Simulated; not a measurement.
# CuCClO: densities and their differences, part 2 of 3

Aim: see in CuCClO how the density differs from that of free atoms, which states sit where, how the functional moves the density, how compression changes the bonding charge and how charge passes between sublattices. The geometry is as listed and is not relaxed.

DFT PBE, scalar-relativistic, plane waves, PAW. The steps go on from the part before.

**5. The same cell with r2SCAN**

input.yaml reads:

```yaml
crystal:
  lattice:
    - [3.662273, 0.0, 0.0]
    - [0.0, 8.383421, 0.0]
    - [0.0, 0.0, 5.047684]
  atoms:
    - { symbol: Cu, position: [0.5, 0.142377, 0.505145] }
    - { symbol: Cu, position: [0.0, 0.857623, 0.005145] }
    - { symbol: C, position: [0.0, 0.679912, 0.206823] }
    - { symbol: C, position: [0.5, 0.320088, 0.706823] }
    - { symbol: Cl, position: [0.0, 0.111476, 0.210854] }
    - { symbol: Cl, position: [0.5, 0.888524, 0.710854] }
    - { symbol: O, position: [0.0, 0.565166, 0.332577] }
    - { symbol: O, position: [0.5, 0.434834, 0.832577] }
basis:
  ecutwfc: 500
  fft_grid_basis: typed
kpoints:
  mp_grid: { grid: [8, 4, 6] }
hamiltonian:
  xc: r2scan
  pseudopotentials: { kind: paw }
scf:
  occupations: { method: gaussian, width: 0.05 }
output:
  forces: true
  stress: true
  eigenvalues: true
  bader: true
  write_density: true
  volumetric_format: npy
```

Run with:

```console
$ dft run input.yaml --threads 2 --pin off --max-ram 4096MiB --backend cpu --events-out ev --progress --plain --runs-dir out
```

Standard output:

```text
Warning: RAYON_NUM_THREADS=2 ignored (pool sized by the plan → 2); use --threads N
Engine: dft, aarch64-unknown-linux-gnu
Pseudopotentials: kind: paw
Pseudopotential: Cu, paw, valence charge 19, recommended cutoff 500 eV (meta_gga), Cu.paw
Pseudopotential: C, paw, valence charge 4, recommended cutoff 500 eV (meta_gga), C.paw
Pseudopotential: Cl, paw, valence charge 7, recommended cutoff 500 eV (meta_gga), Cl.paw
Pseudopotential: O, paw, valence charge 6, recommended cutoff 500 eV (meta_gga), O.paw
Functional definition: r2SCAN
  parameter k0 = 0.174
  parameter k1 = 0.065
  parameter a1 = 4.9479
  exchange = r2scan_x(k0 = k0, k1 = k1, a1 = a1)
  correlation = r2scan_c
Crystal: 8 atoms, lattice volume = 154.976 Å³
Basis set: ecut = 500 eV, 3933 PW (Γ), exchange–correlation on 108×256×160 points (64 copies of the dense FFT grid, shifted against one another)
Bands: 44, of which v1, the nominal top of the filled ones, is band 36 counted from 1 (35 counted from 0)
Symmetry: 4 space group operations
Space group: Pmn21 (ITA 31), of the structure as read, at distance tolerance 5.4e-5 Å
k-points: 60 of 192 (time reversal used)
Non-local potential: Cu, projectors of the file, l = 0: 3, l = 1: 2, l = 2: 3, l = 3: 1
Non-local potential: C, projectors of the file, l = 0: 2, l = 1: 2, l = 2: 1
Non-local potential: Cl, projectors of the file, l = 0: 2, l = 1: 2, l = 2: 2
Non-local potential: O, projectors of the file, l = 0: 2, l = 1: 2, l = 2: 1
PAW form: soft (Blöchl's): semilocal exchange-correlation on the pseudo side does not see the compensation charge
PAW frozen core: Cu, regenerated for the run's functional (the file was generated under x = pbe(κ = 0.804, μ = 0.2195149727645171), c = pbe(β = 0.06672455060314922))
PAW frozen core: C, regenerated for the run's functional (the file was generated under x = pbe(κ = 0.804, μ = 0.2195149727645171), c = pbe(β = 0.06672455060314922))
PAW frozen core: Cl, regenerated for the run's functional (the file was generated under x = pbe(κ = 0.804, μ = 0.2195149727645171), c = pbe(β = 0.06672455060314922))
PAW frozen core: O, regenerated for the run's functional (the file was generated under x = pbe(κ = 0.804, μ = 0.2195149727645171), c = pbe(β = 0.06672455060314922))
PAW one-centre angular grid: Cu, 590 points (default); XC on 160 Gauss nodes
PAW one-centre angular grid: C, 302 points (default); XC on 239 of its mesh's 2573 points in the sphere
PAW one-centre angular grid: Cl, 302 points (default); XC on 160 Gauss nodes
PAW one-centre angular grid: O, 302 points (default); XC on 160 Gauss nodes
Initial density: superposition of atomic densities (neutral atoms: chi_scale 0, normalization atom), corrected by the library's trained network
Initial wavefunctions: pseudopotential atomic-orbital guess
Functional: x = r2scan, c = r2scan; τ floored in thin density (d = 2e-4 eV/Å³)
SCF iter   1: F=—  HF=-17070.246772 eV  |F-HF|=—  |Δ(HF+E_count)|=         —  Δρ=2.68e-2  dr2=7.76e-1  dr2_τ=5.46e-1  ethr=1.77e-3  ⟨swp⟩=7.3  Hψ=11560  notcnv=0
preconditioner: auto → Resta (q_TF=auto, 2.401 Å⁻¹)  ε∞=4.7  [insulator: Δε(μ)=3.010 eV  Ē_g=11.528 eV  σ=0.050 eV  W_gap=1.00  n_scr=38 (ndim 8)  ℏωp=22.3 eV  f_vac=0.206  D(μ)=0.00/eV (n_scr^D=0)  ε∞_Penn≈4.7]
SCF iter   2: F=—  HF=-17070.346799 eV  |F-HF|=—  |Δ(HF+E_count)|=   1.00e-1  Δρ=2.83e-2  dr2=8.61e-1  dr2_τ=1.23e-2  ethr=1.08e-3  ⟨swp⟩=2.9  Hψ=5403  notcnv=0  defer=230
SCF iter   3: F=—  HF=-17070.183128 eV  |F-HF|=—  |Δ(HF+E_count)|=   1.64e-1  Δρ=4.02e-3  dr2=1.24e-2  dr2_τ=7.76e-4  ethr=1.08e-3  ⟨swp⟩=2.0  Hψ=3972  notcnv=0  defer=228
SCF iter   4: F=—  HF=-17070.178579 eV  |F-HF|=—  |Δ(HF+E_count)|=   4.55e-3  Δρ=3.11e-3  dr2=1.33e-2  dr2_τ=3.85e-4  ethr=1.72e-5  ⟨swp⟩=2.0  Hψ=4104  notcnv=0  defer=108
automatic band count: iteration 4 solves 42 bands in place of 44: the levels show a gap, and the empty bands left out lie too high to hold charge; the band table lists the bands solved (type scf.n_extra_bands for more)
SCF iter   5: F=—  HF=-17070.177663 eV  |F-HF|=—  |Δ(HF+E_count)|=   9.16e-4  Δρ=1.47e-3  dr2=2.97e-3  dr2_τ=2.20e-5  ethr=1.72e-5  ⟨swp⟩=1.0  Hψ=2412  notcnv=0  defer=108
SCF iter   6: F=—  HF=-17070.177544 eV  |F-HF|=—  |Δ(HF+E_count)|=   1.20e-4  Δρ=4.86e-4  dr2=3.15e-4  dr2_τ=3.01e-5  ethr=4.13e-6  ⟨swp⟩=2.0  Hψ=3861  notcnv=0  defer=108
SCF iter   7: F=—  HF=-17070.177504 eV  |F-HF|=—  |Δ(HF+E_count)|=   3.99e-5  Δρ=1.19e-4  dr2=2.23e-5  dr2_τ=7.37e-7  ethr=4.38e-7  ⟨swp⟩=2.0  Hψ=3131  notcnv=0  defer=108
SCF iter   8: F=—  HF=-17070.177619 eV  |F-HF|=—  |Δ(HF+E_count)|=   1.16e-4  Δρ=6.60e-5  dr2=7.28e-6  dr2_τ=1.17e-7  ethr=3.10e-8  ⟨swp⟩=2.3  Hψ=3141  notcnv=0  defer=108
SCF iter   9: F=—  HF=-17070.177620 eV  |F-HF|=—  |Δ(HF+E_count)|=   3.46e-7  Δρ=8.67e-6  dr2=2.10e-7  dr2_τ=6.23e-9  ethr=1.01e-8  ⟨swp⟩=1.9  Hψ=3182  notcnv=0  defer=108
SCF iter  10: F=-17070.177620 eV  HF=-17070.177620 eV  |F-HF|=1.35e-9  |Δ(HF+E_count)|=   3.79e-8  Δρ=3.02e-6  dr2=1.21e-8  dr2_τ=9.44e-10  ethr=1.39e-10  ⟨swp⟩=10.3  Hψ=10261  notcnv=0
SCF 1 converged in 10 iterations: F = -17070.177620 eV  dr2 = 1.21e-8
SCF converged after 10 iterations
Free energy (F): -17070.177620 eV
Harris-Foulkes:  -17070.177620 eV  (|F-HF|=1.35e-9)
Internal energy: -17070.177620 eV  (E = F + TS)
E sigma→0 (E₀):  -17070.177620 eV
Fermi energy:    4.069194 eV
--- Per-component energies (eV) ---
  E_band       = -1456.846960
  E_kinetic    = 1429.061663
  E_local      = -15354.178793  (includes V_loc(G=0)·N_el)
  E_nonlocal   = 1012.911950
  E_hartree    = 6661.548255
  E_xc         = -604.531699
  E_vxc        = -844.731497  (∫ρ·V_xc dr)
  E_paw        = -5219.885660  (= ΣΔE_a)
  E_vpaw       = -1076.946111  (= ΣTr[D̂ρ^β])
  E_aug_tail   = 0.002430  (compensation charges beyond the density's cutoff)
  E_vtau       = 53.926079  (kinetic-family band-sum trace: ∫τ·v_τ [+ j·A + Jᵃ·Aᵃ] dr)
  E_ewald      = -4994.117306
  E_core_change = -0.988459  (= ΣΔE_core)
  E_smearing   = -0.000000  (= −TS)
  E_closure    = 0.000000  (closes the sum)
  Σ components = -17070.177620   (vs F -17070.177620, Δ=0.00e0)
--- Forces (eV/Å), atoms counted from 1 ---
  atom   1  Cu     0.00000000     0.09125353     0.09783550
  atom   2  Cu     0.00000000    -0.09125353     0.09783550
  atom   3  C     -0.00000000    -1.31274627     0.86596233
  atom   4  C     -0.00000000     1.31274627     0.86596233
  atom   5  Cl     0.00000000    -0.05466011     0.02619356
  atom   6  Cl     0.00000000     0.05466011     0.02619356
  atom   7  O      0.00000000     1.49873004    -0.98994666
  atom   8  O      0.00000000    -1.49873004    -0.98994666
  max |Σ_I F_I| component: 8.95e-5 eV/Å
--- Stress (GPa, compression-positive) ---
       -0.827949       0.000000       0.000000
        0.000000      -4.043603       0.000000
        0.000000       0.000000      -2.204601
  P = ⅓ Tr σ = -2.3587 GPa (-23.587 kbar)
--- Band table (eV; the first three rows and the last of 60) ---
  k-point 0: bands = ["-112.3840", "-112.3840", "-68.4378", "-68.4378", "-68.1332", "-68.1331", "-68.1152", "-68.1151", "-21.9982", "-21.9135", "-13.0292", "-12.5465", "-6.9185", "-6.6936", "-4.0412", "-3.8989", "-3.6173", "-3.5193", "-3.4218", "-3.2782", "-1.8113", "-1.3781", "-0.8021", "-0.8016", "-0.6021", "-0.2733", "1.0421", "1.1238", "1.1548", "1.2802", "1.5893", "1.5918", "1.9603", "2.4113", "2.6635", "2.7206", "5.6323", "6.3013", "6.5885", "6.8918", "7.7994", "9.4046"]
  k-point 1: bands = ["-112.3840", "-112.3840", "-68.4378", "-68.4378", "-68.1332", "-68.1331", "-68.1152", "-68.1151", "-21.9924", "-21.9191", "-12.9952", "-12.5765", "-6.9142", "-6.7191", "-4.0339", "-3.9295", "-3.6047", "-3.5032", "-3.4481", "-3.2944", "-1.8322", "-1.4593", "-0.7948", "-0.7111", "-0.6219", "-0.2785", "1.0486", "1.0941", "1.1641", "1.2690", "1.6300", "1.7225", "2.0257", "2.4824", "2.6189", "2.6354", "5.7163", "6.2164", "6.5828", "6.8508", "7.9077", "9.2874"]
  k-point 2: bands = ["-112.3840", "-112.3840", "-68.4378", "-68.4378", "-68.1332", "-68.1331", "-68.1152", "-68.1151", "-21.9767", "-21.9343", "-12.9032", "-12.6607", "-6.8944", "-6.7813", "-4.0172", "-3.9766", "-3.5876", "-3.5100", "-3.4591", "-3.3386", "-1.8389", "-1.6287", "-0.7704", "-0.6709", "-0.5319", "-0.3060", "1.0576", "1.0647", "1.1872", "1.2442", "1.7709", "1.9936", "2.1897", "2.3914", "2.5372", "2.5434", "5.8792", "6.0718", "6.5895", "6.7505", "8.2406", "9.0106"]
  k-point 59: bands = ["-112.3840", "-112.3840", "-68.4378", "-68.4378", "-68.1336", "-68.1336", "-68.1151", "-68.1151", "-21.9305", "-21.9305", "-12.5548", "-12.5548", "-6.7153", "-6.7153", "-3.9917", "-3.9917", "-3.7614", "-3.7614", "-3.4690", "-3.4690", "-1.9670", "-1.9670", "-1.1352", "-1.1352", "-0.3338", "-0.3338", "1.1131", "1.1131", "1.2567", "1.2567", "1.5264", "1.5264", "1.9879", "1.9879", "2.0667", "2.0667", "5.7498", "5.7498", "6.4432", "6.4432", "9.5021", "9.5021"]
--- Bader charges: 8 sites ---
  site symbol  charge [e]  shift [e]
     0     Cu      0.7522     0.0040
     1     Cu      0.7522     0.0040
     2      C      1.0388     0.0073
     3      C      1.0388     0.0073
     4     Cl     -0.6337     0.0001
     5     Cl     -0.6337     0.0001
     6      O     -1.1573     0.0034
     7      O     -1.1573     0.0034
  estimated error of the sums over rays = 3.4e-4 e
```

Run time: 2.5 min. Hardware: 2 threads of Arm Neoverse N1, shared host; peak memory 0.84 GiB.

Density with r2SCAN less that of the base run, valid outside the PAW spheres.

The difference in a lattice plane of the grid's cell (edges 8.38 and 5.05 Å, at 0.000 of the third edge), which holds Cu and C and Cl and O.

Ten even steps from ' ' (-56.24 × 10⁻³ e/Å³) to '@' (152.68 × 10⁻³ e/Å³):
```
::::::::::::::::::::::::::::::::::::::::====--::
::::::::::::::::::::::::::::::::::::::::::::::::
::::::::::::::::::::::::::::::::::::::::::::::::
::::::::::::::::::::::::::::::::::::::::::::::::
::::::::::::::::::::::::::::::::::::::::::::::::
::::::::::::::::::::::::::::::::::::::::::::::::
::::::::::::::::::::::::----::--::::::::::::::::
::::::::::::::::::::::::--..  --::::::::::::::::
::::    ::::::::::::::::--------    ::::::::::::
::::..  ::::::::::::::::::::::..  ::--::::::::::
::--::::::::::::::::::::::::::::::--::::====::::
::::::::::::::::::::::::::::::::::::::--%%@@--::
```
Columns run along the first of these edges and rows up along the second, over one cell in 24 and 12 even steps from the bottom left corner. Atoms in the plane (fractional): Cu at (0.86, 0.01), C at (0.68, 0.21), Cl at (0.11, 0.21), O at (0.57, 0.33).

What differs between the two levels of theory?

Bader charges are Cu +0.71, C +0.99, Cl −0.59 and O −1.10 e with PBE and Cu +0.75, C +1.04, Cl −0.63 and O −1.16 e with r2SCAN.
The gap on the mesh is 2.39 eV with PBE and 2.70 eV with r2SCAN.

(Continued in part 3 of 3.)
